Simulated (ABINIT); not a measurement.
# HfB (Fm-3m) in ABINIT: single point with PBE

Aim: the single point of HfB with PBE.

All numbers are computed with ABINIT 10.8.3 (patched build); they aren't measurements. Logs are shortened: lines on timing, memory, paths and dates and some standing lists are left out, and cuts for length are marked. The log counts tension as positive stress, the text compression.

## (1) Starting point

The structure is cubic, space group Fm-3m (No. 225). The conventional cell has a = 4.620 Å, b = 4.620 Å, c = 4.620 Å, α = 90.00°, β = 90.00°, γ = 90.00°. Hf (site symmetry m-3m) is surrounded by 6 B at 2.31 Å. B (site symmetry m-3m) is surrounded by 6 Hf at 2.31 Å.

## (2) Single point, PBE

run.abi

```
# Pseudopotentials
pp_dirpath "./"
pseudos "Hf.upf, B.upf"

# Structure
acell 3*1.0
rprim
     0.0000000000     4.3652673479     4.3652673479
     4.3652673479     0.0000000000     4.3652673479
     4.3652673479     4.3652673479     0.0000000000
ntypat 2
znucl 72 5
natom 2
typat 1 2
xred
     0.5000000000     0.5000000000     0.5000000000
     0.0000000000     0.0000000000     0.0000000000

# Plane-wave basis
ecut 28.0

# k points
kptopt 1
ngkpt 8 8 8
nshiftk 1
shiftk 0.0 0.0 0.0

# Exchange and correlation
ixc 11

# Bands and occupations
nband 12
occopt 3
tsmear 0.00183747

# SCF cycle
nstep 100
tolvrs 1.0e-10

# Output
iomode 3
prtwf 0
prtden 0
prteig 0
prtebands 0
enunit 2
```

Potentials or basis: PseudoDojo NC SR PBE v0.4.1 standard.

Launch:

```bash
mpirun --bind-to none -np 4 abinit run.abi > log 2>&1
```

run.abo:

```text
.Version 10.8.3 of ABINIT
 Symmetries : space group Fm -3 m (#225); Bravais cF (face-center cubic)
================================================================================
 Values of the parameters that define the memory need of the present run
     intxc =       0    ionmov =       0      iscf =       7    lmnmax =       8
     lnmax =       8     mgfft =      30  mpssoang =       4    mqgrid =    3001
     natom =       2  nloc_mem =       1    nspden =       1   nspinor =       1
    nsppol =       1      nsym =      48    n1xccc =    2501    ntypat =       2
    occopt =       3   xclevel =       2
       mpw =        1203          nfft =       27000          nkpt =          29
================================================================================
================================================================================

--------------------------------------------------------------------------------
------------- Echo of variables that govern the present computation ------------
--------------------------------------------------------------------------------
 -outvars: echo values of preprocessed input variables --------
            acell      1.0000000000E+00  1.0000000000E+00  1.0000000000E+00 Bohr
              amu      1.78490000E+02  1.08110000E+01
             ecut      2.80000000E+01 Hartree
           enunit           2
              ixc          11
         kptrlatt        8    0    0      0    8    0      0    0    8
          kptrlen      4.93873623E+01
            natom           2
            nband          12
            ngfft          30      30      30
             nkpt          29
            nstep         100
             nsym          48
           ntypat           2
           occopt           3
           prtden           0
        prtebands           0
           prteig           0
            prtwf           0
            rprim      0.0000000000E+00  4.3652673479E+00  4.3652673479E+00
                       4.3652673479E+00  0.0000000000E+00  4.3652673479E+00
                       4.3652673479E+00  4.3652673479E+00  0.0000000000E+00
          spgroup         225
           tolvrs      1.00000000E-10
           tsmear      1.83747000E-03 Hartree
            typat      1  2
           xangst      2.3099999984E+00  2.3099999984E+00  2.3099999984E+00
                       0.0000000000E+00  0.0000000000E+00  0.0000000000E+00
            xcart      4.3652673479E+00  4.3652673479E+00  4.3652673479E+00
                       0.0000000000E+00  0.0000000000E+00  0.0000000000E+00
             xred      5.0000000000E-01  5.0000000000E-01  5.0000000000E-01
                       0.0000000000E+00  0.0000000000E+00  0.0000000000E+00
            znucl       72.00000    5.00000

================================================================================

 chkinp: Checking input parameters for consistency.

================================================================================
== DATASET  1 ==================================================================

--- !DatasetInfo
iteration_state: {dtset: 1, }
dimensions: {natom: 2, nkpt: 29, mband: 12, nsppol: 1, nspinor: 1, nspden: 1, mpw: 1203, }
cutoff_energies: {ecut:  28.0, pawecutdg:  -1.0, }
electrons: {nelect:   1.50000000E+01, charge:   0.00000000E+00, occopt:   3.00000000E+00, tsmear:   1.83747000E-03, }
meta: {optdriver: 0, ionmov: 0, optcell: 0, iscf: 7, paral_kgb: 0, }
...

 Exchange-correlation functional for the present dataset will be:
  GGA: Perdew-Burke-Ernzerhof functional - ixc=11
  J.P.Perdew, K.Burke, M.Ernzerhof, PRL 77, 3865 (1996)

 Real(R)+Recip(G) space primitive vectors, cartesian coordinates (Bohr,Bohr^-1):
 R(1)=  0.0000000  4.3652673  4.3652673  G(1)= -0.1145405  0.1145405  0.1145405
 R(2)=  4.3652673  0.0000000  4.3652673  G(2)=  0.1145405 -0.1145405  0.1145405
 R(3)=  4.3652673  4.3652673  0.0000000  G(3)=  0.1145405  0.1145405 -0.1145405
 Unit cell volume ucvol=  1.6636522E+02 bohr^3
 Angles (23,13,12)=  6.00000000E+01  6.00000000E+01  6.00000000E+01 degrees

 getcut: wavevector=  0.0000  0.0000  0.0000  ngfft=  30  30  30
         ecut(hartree)=     28.000   => boxcut(ratio)=   2.04236

--- Pseudopotential description ------------------------------------------------
- pspini: atom type   1  psp file is ./Hf.upf
12 -101130 3 -1 1656                          pspcod,pspxc,lmax,lloc,mmax
     nproj     2     2     2     2

- pspini: atom type   2  psp file is ./B.upf
12 -101130 1 -1 1534                          pspcod,pspxc,lmax,lloc,mmax
     nproj     2     2     0     0

   3.79991080E+02                                ecore*ucvol(ha*bohr**3)
--------------------------------------------------------------------------------

================================================================================

--- !BeginCycle
iteration_state: {dtset: 1, }
solver: {iscf: 7, nstep: 100, nline: 4, wfoptalg: 0, }
tolerances: {tolvrs: 1.00E-10, }
...

     iter   Etot(hartree)      deltaE(h)  residm     vres2
 ETOT  1  -59.310387867179    -5.931E+01 1.211E-01 1.525E+02
 ETOT  2  -59.359662813175    -4.927E-02 7.920E-02 4.604E+01
 ETOT  3  -59.372050908741    -1.239E-02 2.096E-03 1.092E-02
 ETOT  4  -59.372057193222    -6.284E-06 8.839E-04 8.720E-05
 ETOT  5  -59.372057217768    -2.455E-08 2.247E-04 6.771E-06
 ETOT  6  -59.372057219707    -1.939E-09 3.031E-03 4.694E-08
 ETOT  7  -59.372057219717    -1.003E-11 2.653E-05 2.011E-09
 ETOT  8  -59.372057219720    -3.112E-12 4.098E-04 5.462E-12

 At SCF step    8       vres2   =  5.46E-12 < tolvrs=  1.00E-10 =>converged.

 Cartesian components of stress tensor (hartree/bohr^3)
  sigma(1 1)= -1.03391024E-03  sigma(3 2)=  0.00000000E+00
  sigma(2 2)= -1.03391024E-03  sigma(3 1)=  0.00000000E+00
  sigma(3 3)= -1.03391024E-03  sigma(2 1)=  0.00000000E+00

--- !ResultsGS
iteration_state: {dtset: 1, }
comment   : Summary of ground state results
lattice_vectors:
- [  0.0000000,   4.3652673,   4.3652673, ]
- [  4.3652673,   0.0000000,   4.3652673, ]
- [  4.3652673,   4.3652673,   0.0000000, ]
lattice_lengths: [   6.17342,    6.17342,    6.17342, ]
lattice_angles: [ 60.000,  60.000,  60.000, ] # degrees, (23, 13, 12)
lattice_volume:   1.6636522E+02
convergence: {deltae: -3.112E-12, res2:  5.462E-12, residm:  4.098E-04, diffor: null, }
etotal    :  -5.93720572E+01
entropy   :   0.00000000E+00
fermie    :   3.96045272E-01
cartesian_stress_tensor: # hartree/bohr^3
- [ -1.03391024E-03,   0.00000000E+00,   0.00000000E+00, ]
- [  0.00000000E+00,  -1.03391024E-03,   0.00000000E+00, ]
- [  0.00000000E+00,   0.00000000E+00,  -1.03391024E-03, ]
pressure_GPa:   3.0419E+01
xred      :
- [  5.0000E-01,   5.0000E-01,   5.0000E-01, Hf]
- [  0.0000E+00,   0.0000E+00,   0.0000E+00,  B]
cartesian_forces: # hartree/bohr
- [ -0.00000000E+00,  -0.00000000E+00,  -0.00000000E+00, ]
- [ -0.00000000E+00,  -0.00000000E+00,  -0.00000000E+00, ]
force_length_stats: {min:   0.00000000E+00, max:   0.00000000E+00, mean:   0.00000000E+00, }
...

 Integrated electronic density in atomic spheres:
 ------------------------------------------------
 Atom  Sphere_radius  Integrated_density
    1        2.00000          8.52220360
    2        2.00000          2.61469445
================================================================================

 ----iterations are completed or convergence reached----

 Mean square residual over all n,k,spin=   12.708E-07; max=  40.976E-05
 reduced coordinates (array xred) for    2 atoms
       0.500000000000      0.500000000000      0.500000000000
       0.000000000000      0.000000000000      0.000000000000
 rms dE/dt=  0.0000E+00; max dE/dt=  0.0000E+00; dE/dt below (all hartree)
    1       0.000000000000      0.000000000000      0.000000000000
    2       0.000000000000      0.000000000000      0.000000000000

 cartesian coordinates (angstrom) at end:
    1      2.30999999844053     2.30999999844053     2.30999999844053
    2      0.00000000000000     0.00000000000000     0.00000000000000

 cartesian forces (hartree/bohr) at end:
    1     -0.00000000000000    -0.00000000000000    -0.00000000000000
    2     -0.00000000000000    -0.00000000000000    -0.00000000000000
 frms,max,avg= 0.0000000E+00 0.0000000E+00   0.000E+00  0.000E+00  0.000E+00 h/b

 cartesian forces (eV/Angstrom) at end:
    1     -0.00000000000000    -0.00000000000000    -0.00000000000000
    2     -0.00000000000000    -0.00000000000000    -0.00000000000000
 frms,max,avg= 0.0000000E+00 0.0000000E+00   0.000E+00  0.000E+00  0.000E+00 e/A
 length scales=  1.000000000000  1.000000000000  1.000000000000 bohr
              =  0.529177210544  0.529177210544  0.529177210544 angstroms
 Fermi (or HOMO) energy (hartree) =   0.39605   Average Vxc (hartree)=  -0.46726
 Eigenvalues (hartree) for nkpt=  29  k points:
 kpt#   1, nband= 12, wtk=  0.00195, kpt=  0.0000  0.0000  0.0000 (reduced coord)
  -1.80251   -0.64533   -0.64533   -0.64533    0.04214    0.47498    0.47498    0.47498
   0.54025    0.54025    0.54037    0.54942
      occupation numbers for kpt#   1
   2.00000    2.00000    2.00000    2.00000    2.00000    0.00000    0.00000    0.00000
   0.00000    0.00000    0.00000    0.00000
 prteigrs : prtvol=0 or 1, do not print more k-points.

 Fermi (or HOMO) energy (eV) =  10.77694   Average Vxc (eV)= -12.71467
 Eigenvalues (   eV  ) for nkpt=  29  k points:
 kpt#   1, nband= 12, wtk=  0.00195, kpt=  0.0000  0.0000  0.0000 (reduced coord)
 -49.04888  -17.56045  -17.56045  -17.56045    1.14657   12.92478   12.92478   12.92478
  14.70094   14.70094   14.70414   14.95051
 prteigrs : prtvol=0 or 1, do not print more k-points.

--- !EnergyTerms
iteration_state     : {dtset: 1, }
comment             : Components of total free energy in Hartree
kinetic             :  1.67448943608579E+01
hartree             :  6.59836936833924E+00
xc                  : -1.55937129857128E+01
Ewald energy        : -4.46676344705231E+01
psp_core            :  2.28407765686085E+00
local_psp           : -2.75702276124446E+01
non_local_psp       :  2.83257014924771E+00
internal            : -5.93716635333747E+01
'-kT*entropy'       : -3.93686345220191E-04
total_energy        : -5.93720572197199E+01
total_energy_eV     : -1.61559598122428E+03
band_energy         : -5.51445254355276E+00
...

 Cartesian components of stress tensor (hartree/bohr^3)
  sigma(1 1)= -1.03391024E-03  sigma(3 2)=  0.00000000E+00
  sigma(2 2)= -1.03391024E-03  sigma(3 1)=  0.00000000E+00
  sigma(3 3)= -1.03391024E-03  sigma(2 1)=  0.00000000E+00

-Cartesian components of stress tensor (GPa)         [Pressure=  3.0419E+01 GPa]
- sigma(1 1)= -3.04186896E+01  sigma(3 2)=  0.00000000E+00
- sigma(2 2)= -3.04186896E+01  sigma(3 1)=  0.00000000E+00
- sigma(3 3)= -3.04186896E+01  sigma(2 1)=  0.00000000E+00

== END DATASET(S) ==============================================================
================================================================================

 -outvars: echo values of variables after computation  --------
            acell      1.0000000000E+00  1.0000000000E+00  1.0000000000E+00 Bohr
           etotal     -5.9372057220E+01
            fcart     -0.0000000000E+00 -0.0000000000E+00 -0.0000000000E+00
                      -0.0000000000E+00 -0.0000000000E+00 -0.0000000000E+00
            rprim      0.0000000000E+00  4.3652673479E+00  4.3652673479E+00
                       4.3652673479E+00  0.0000000000E+00  4.3652673479E+00
                       4.3652673479E+00  4.3652673479E+00  0.0000000000E+00
           strten     -1.0339102437E-03 -1.0339102437E-03 -1.0339102437E-03
                       0.0000000000E+00  0.0000000000E+00  0.0000000000E+00
           xangst      2.3099999984E+00  2.3099999984E+00  2.3099999984E+00
                       0.0000000000E+00  0.0000000000E+00  0.0000000000E+00
             xred      5.0000000000E-01  5.0000000000E-01  5.0000000000E-01
                       0.0000000000E+00  0.0000000000E+00  0.0000000000E+00
 Calculation completed.
```

Wall time 4.3 s (4 MPI ranks of Arm Neoverse V2, shared host); peak memory 0.24 GiB.

Results:

| Quantity | Value |
| --- | --- |
| Free energy | -1615.5960 eV |
| Pressure | 30.4 GPa |
| Band gap on the k mesh | none (metal or under the smearing width) |
| Valence electrons inside the program's atomic spheres | Hf 8.52; B 2.61 |

Levels at points of the mesh, in eV from the Fermi level:
| k point | band 5 | band 6 | band 7 | band 8 | band 9 | band 10 | band 11 | band 12 |
| --- | --- | --- | --- | --- | --- | --- | --- | --- |
| (0.00, 0.00, 0.00) | -9.63 | 2.15 | 2.15 | 2.15 | 3.92 | 3.92 | 3.93 | 4.17 |
| (0.50, 0.00, 0.00) | -5.08 | -4.12 | -1.44 | -1.44 | 6.49 | 6.49 | 7.53 | 8.42 |
| (0.50, 0.50, 0.00) | -6.81 | -1.15 | -0.98 | 2.33 | 2.33 | 6.20 | 7.87 | 7.87 |

Caveat: the pressure on the cell as given is tens of GPa. The run has no spin-orbit coupling, so splittings on Hf are missing.
